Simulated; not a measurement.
# Molecular dynamics of Cs$_{4}$Cu$_{3}$F$_{16}$, charge -1

Input file:

```yaml
accuracy: low
crystal:
  lattice:
    - [-4.349028, -4.355629, -12.265191]
    - [-4.349028, 4.355629, 0.0]
    - [4.349028, 4.355629, 0.0]
  atoms:
    - { symbol: Cs, position: [0.2863305, 0.53104757, 0.31835234] }
    - { symbol: Cs, position: [0.72526989, 0.50270377, 0.72974063] }
    - { symbol: Cu, position: [0.00473782, 0.46128602, 0.53354406] }
    - { symbol: F, position: [0.87322334, 0.85085049, -0.03551998] }
    - { symbol: F, position: [0.86529656, 0.58173204, 0.487425] }
    - { symbol: F, position: [0.94069339, 0.24774835, 0.30765087] }
    - { symbol: F, position: [0.13197636, 0.33086121, 0.52518035] }
    - { symbol: F, position: [0.05464814, 0.64841216, 0.78082883] }
    - { symbol: F, position: [0.08247878, 0.83671377, 0.22549841] }
    - { symbol: F, position: [0.10899932, 0.20618381, 1.03281302] }
    - { symbol: F, position: [0.89362409, 0.20174221, 0.7724865] }
    - { symbol: Cs, position: [0.72111494, 0.03142913, 0.25088157] }
    - { symbol: Cs, position: [0.26788166, -0.02412141, 0.73102533] }
    - { symbol: Cu, position: [-0.01775946, 0.02722564, 0.00036186] }
    - { symbol: Cu, position: [0.51000737, -0.04615382, 0.4755713] }
    - { symbol: F, position: [0.30065399, 0.45989907, -0.27041462] }
    - { symbol: F, position: [0.45660571, 0.13461487, 0.62880751] }
    - { symbol: F, position: [0.37954547, 1.00445224, 0.20731297] }
    - { symbol: F, position: [0.57768022, 0.82892434, 0.31364723] }
    - { symbol: F, position: [0.64919715, -0.03600423, 0.73318252] }
    - { symbol: F, position: [0.53261627, 0.29461322, 0.2834658] }
    - { symbol: F, position: [0.66753528, 0.59585943, 1.17813877] }
    - { symbol: F, position: [0.49113179, 0.71896565, 0.58792978] }
total_charge: -1
basis:
  ecutwfc: 420.0
kpoints:
  mp_grid: { grid: [1, 2, 2] }
hamiltonian:
  xc: pbe
scf:
  occupations: { method: fermi_dirac, width: 0.05 }
  lower_state_search: "off"
md:
  timestep: 3.0
  n_steps: 90
  ensemble: nvt_langevin
  temperature: 1560.0
  initial_velocities: maxwell_boltzmann
  seed: 641586
  friction: 0.02
```

Command:

```bash
$ dft run input.yaml --threads 2 --pin off --max-ram 5120MiB --backend cpu --events-out ev --progress --plain --runs-dir out
```

It goes on from the last frame of an earlier run, with new velocities.

Output, in part (one step line in 2):

```
md step     0: t =     0.00 fs  T =  1492.2 K  F+E_penalty+E_count = -55483.71161696 eV  E_kin = 4.436203 eV  (37 SCF iters)
md step     2: t =     6.00 fs  T =  1348.7 K  F+E_penalty+E_count = -55483.68244716 eV  E_kin = 4.009777 eV  (27 SCF iters)
md step     4: t =    12.00 fs  T =  1727.9 K  F+E_penalty+E_count = -55483.86423507 eV  E_kin = 5.136947 eV  (26 SCF iters)
md step     6: t =    18.00 fs  T =  1685.0 K  F+E_penalty+E_count = -55483.80875866 eV  E_kin = 5.009524 eV  (19 SCF iters)
md step     8: t =    24.00 fs  T =  1795.8 K  F+E_penalty+E_count = -55483.64595185 eV  E_kin = 5.338773 eV  (16 SCF iters)
md step    10: t =    30.00 fs  T =  1432.6 K  F+E_penalty+E_count = -55483.26499830 eV  E_kin = 4.259057 eV  (20 SCF iters)
md step    12: t =    36.00 fs  T =  1260.5 K  F+E_penalty+E_count = -55483.33818084 eV  E_kin = 3.747395 eV  (14 SCF iters)
md step    14: t =    42.00 fs  T =  1405.6 K  F+E_penalty+E_count = -55483.31926341 eV  E_kin = 4.178679 eV  (17 SCF iters)
md step    16: t =    48.00 fs  T =  1552.9 K  F+E_penalty+E_count = -55483.17482890 eV  E_kin = 4.616700 eV  (16 SCF iters)
md step    18: t =    54.00 fs  T =  1875.8 K  F+E_penalty+E_count = -55483.61222282 eV  E_kin = 5.576771 eV  (15 SCF iters)
md step    20: t =    60.00 fs  T =  1903.2 K  F+E_penalty+E_count = -55483.99113599 eV  E_kin = 5.658308 eV  (17 SCF iters)
md step    22: t =    66.00 fs  T =  2041.6 K  F+E_penalty+E_count = -55483.70575804 eV  E_kin = 6.069607 eV  (16 SCF iters)
md step    24: t =    72.00 fs  T =  1526.6 K  F+E_penalty+E_count = -55483.29511943 eV  E_kin = 4.538649 eV  (16 SCF iters)
md step    26: t =    78.00 fs  T =  1659.4 K  F+E_penalty+E_count = -55482.99267058 eV  E_kin = 4.933282 eV  (17 SCF iters)
md step    28: t =    84.00 fs  T =  1804.8 K  F+E_penalty+E_count = -55482.98034637 eV  E_kin = 5.365503 eV  (17 SCF iters)
md step    30: t =    90.00 fs  T =  1797.0 K  F+E_penalty+E_count = -55482.84524223 eV  E_kin = 5.342411 eV  (19 SCF iters)
md step    32: t =    96.00 fs  T =  1564.0 K  F+E_penalty+E_count = -55482.08771695 eV  E_kin = 4.649887 eV  (15 SCF iters)
md step    34: t =   102.00 fs  T =  2065.3 K  F+E_penalty+E_count = -55482.35794688 eV  E_kin = 6.140198 eV  (17 SCF iters)
md step    36: t =   108.00 fs  T =  2015.4 K  F+E_penalty+E_count = -55483.27207171 eV  E_kin = 5.991799 eV  (16 SCF iters)
md step    38: t =   114.00 fs  T =  1691.7 K  F+E_penalty+E_count = -55482.74406688 eV  E_kin = 5.029422 eV  (15 SCF iters)
md step    40: t =   120.00 fs  T =  1689.1 K  F+E_penalty+E_count = -55482.43624257 eV  E_kin = 5.021578 eV  (20 SCF iters)
md step    42: t =   126.00 fs  T =  1936.1 K  F+E_penalty+E_count = -55482.59691383 eV  E_kin = 5.755929 eV  (15 SCF iters)
md step    44: t =   132.00 fs  T =  2020.2 K  F+E_penalty+E_count = -55481.98130043 eV  E_kin = 6.006129 eV  (17 SCF iters)
md step    46: t =   138.00 fs  T =  1775.5 K  F+E_penalty+E_count = -55481.55587965 eV  E_kin = 5.278463 eV  (15 SCF iters)
md step    48: t =   144.00 fs  T =  1675.9 K  F+E_penalty+E_count = -55481.77050445 eV  E_kin = 4.982464 eV  (16 SCF iters)
md step    50: t =   150.00 fs  T =  1779.3 K  F+E_penalty+E_count = -55481.86820514 eV  E_kin = 5.289913 eV  (23 SCF iters)
md step    52: t =   156.00 fs  T =  1616.9 K  F+E_penalty+E_count = -55482.31933482 eV  E_kin = 4.807019 eV  (15 SCF iters)
md step    54: t =   162.00 fs  T =  1541.0 K  F+E_penalty+E_count = -55482.45600755 eV  E_kin = 4.581339 eV  (15 SCF iters)
md step    56: t =   168.00 fs  T =  1430.6 K  F+E_penalty+E_count = -55482.28584389 eV  E_kin = 4.253140 eV  (15 SCF iters)
md step    58: t =   174.00 fs  T =  1143.6 K  F+E_penalty+E_count = -55481.89978862 eV  E_kin = 3.399873 eV  (16 SCF iters)
md step    60: t =   180.00 fs  T =  1349.5 K  F+E_penalty+E_count = -55482.15636867 eV  E_kin = 4.012172 eV  (18 SCF iters)
md step    62: t =   186.00 fs  T =  1545.3 K  F+E_penalty+E_count = -55482.67015399 eV  E_kin = 4.594121 eV  (18 SCF iters)
md step    64: t =   192.00 fs  T =  2046.1 K  F+E_penalty+E_count = -55483.21586830 eV  E_kin = 6.082931 eV  (18 SCF iters)
md step    66: t =   198.00 fs  T =  2118.2 K  F+E_penalty+E_count = -55483.36418274 eV  E_kin = 6.297243 eV  (16 SCF iters)
md step    68: t =   204.00 fs  T =  1822.3 K  F+E_penalty+E_count = -55483.15040570 eV  E_kin = 5.417775 eV  (17 SCF iters)
md step    70: t =   210.00 fs  T =  1620.7 K  F+E_penalty+E_count = -55483.07463393 eV  E_kin = 4.818314 eV  (17 SCF iters)
md step    72: t =   216.00 fs  T =  1676.4 K  F+E_penalty+E_count = -55483.09410214 eV  E_kin = 4.983904 eV  (13 SCF iters)
md step    74: t =   222.00 fs  T =  1680.8 K  F+E_penalty+E_count = -55483.25940372 eV  E_kin = 4.996878 eV  (14 SCF iters)
md step    76: t =   228.00 fs  T =  1782.0 K  F+E_penalty+E_count = -55483.26231423 eV  E_kin = 5.297742 eV  (14 SCF iters)
md step    78: t =   234.00 fs  T =  1880.9 K  F+E_penalty+E_count = -55482.90476294 eV  E_kin = 5.591793 eV  (17 SCF iters)
md step    80: t =   240.00 fs  T =  1762.8 K  F+E_penalty+E_count = -55482.68207153 eV  E_kin = 5.240733 eV  (21 SCF iters)
md step    82: t =   246.00 fs  T =  1758.4 K  F+E_penalty+E_count = -55482.45216390 eV  E_kin = 5.227780 eV  (18 SCF iters)
md step    84: t =   252.00 fs  T =  1530.0 K  F+E_penalty+E_count = -55482.08689208 eV  E_kin = 4.548632 eV  (18 SCF iters)
md step    86: t =   258.00 fs  T =  1356.2 K  F+E_penalty+E_count = -55482.08342118 eV  E_kin = 4.031863 eV  (15 SCF iters)
md step    88: t =   264.00 fs  T =  1524.8 K  F+E_penalty+E_count = -55482.40961073 eV  E_kin = 4.533121 eV  (15 SCF iters)
md step    90: t =   270.00 fs  T =  1690.7 K  F+E_penalty+E_count = -55482.81204776 eV  E_kin = 5.026332 eV  (17 SCF iters)
```

All steps were run. A run of 0.27 ps of so small a system gives no equilibrium averages. Limits of this set-up: coarse k mesh, low accuracy level, charged cell in a uniform background, uncorrected.

Mean squared displacements from the first frame to the last, about the centre of mass: Cs 0.19 Å², Cu 0.08 Å², F 1.32 Å².

Last frame:

```xyz
23
Lattice="-4.3490 -4.3556 -12.2652 -4.3490 4.3556 0.0000 4.3490 4.3556 0.0000" Properties=species:S:1:pos:R:3
Cs -2.569 2.141 -3.345
Cs -2.152 2.468 -8.600
Cu 0.217 4.115 0.352
F -8.417 -0.739 -10.742
F -4.337 0.306 -9.999
F -4.518 -2.043 -12.032
F 0.432 3.781 -1.385
F 0.776 5.785 -0.138
F -2.776 4.998 -0.352
F 3.670 4.704 -1.653
F -2.054 -0.610 -11.873
Cs -2.169 -2.134 -9.097
Cs 1.611 1.754 -3.583
Cu -0.197 0.018 0.034
Cu -0.014 -0.596 -6.356
F -4.757 1.296 -2.750
F 0.140 1.228 -6.457
F -4.597 4.051 -4.279
F -4.889 2.130 -5.976
F -0.149 -0.730 -8.341
F -1.939 -0.677 -6.044
F 0.729 3.671 -6.682
F -2.309 3.389 -6.043
```

The run took 14 min on 2 CPU threads of a shared host.
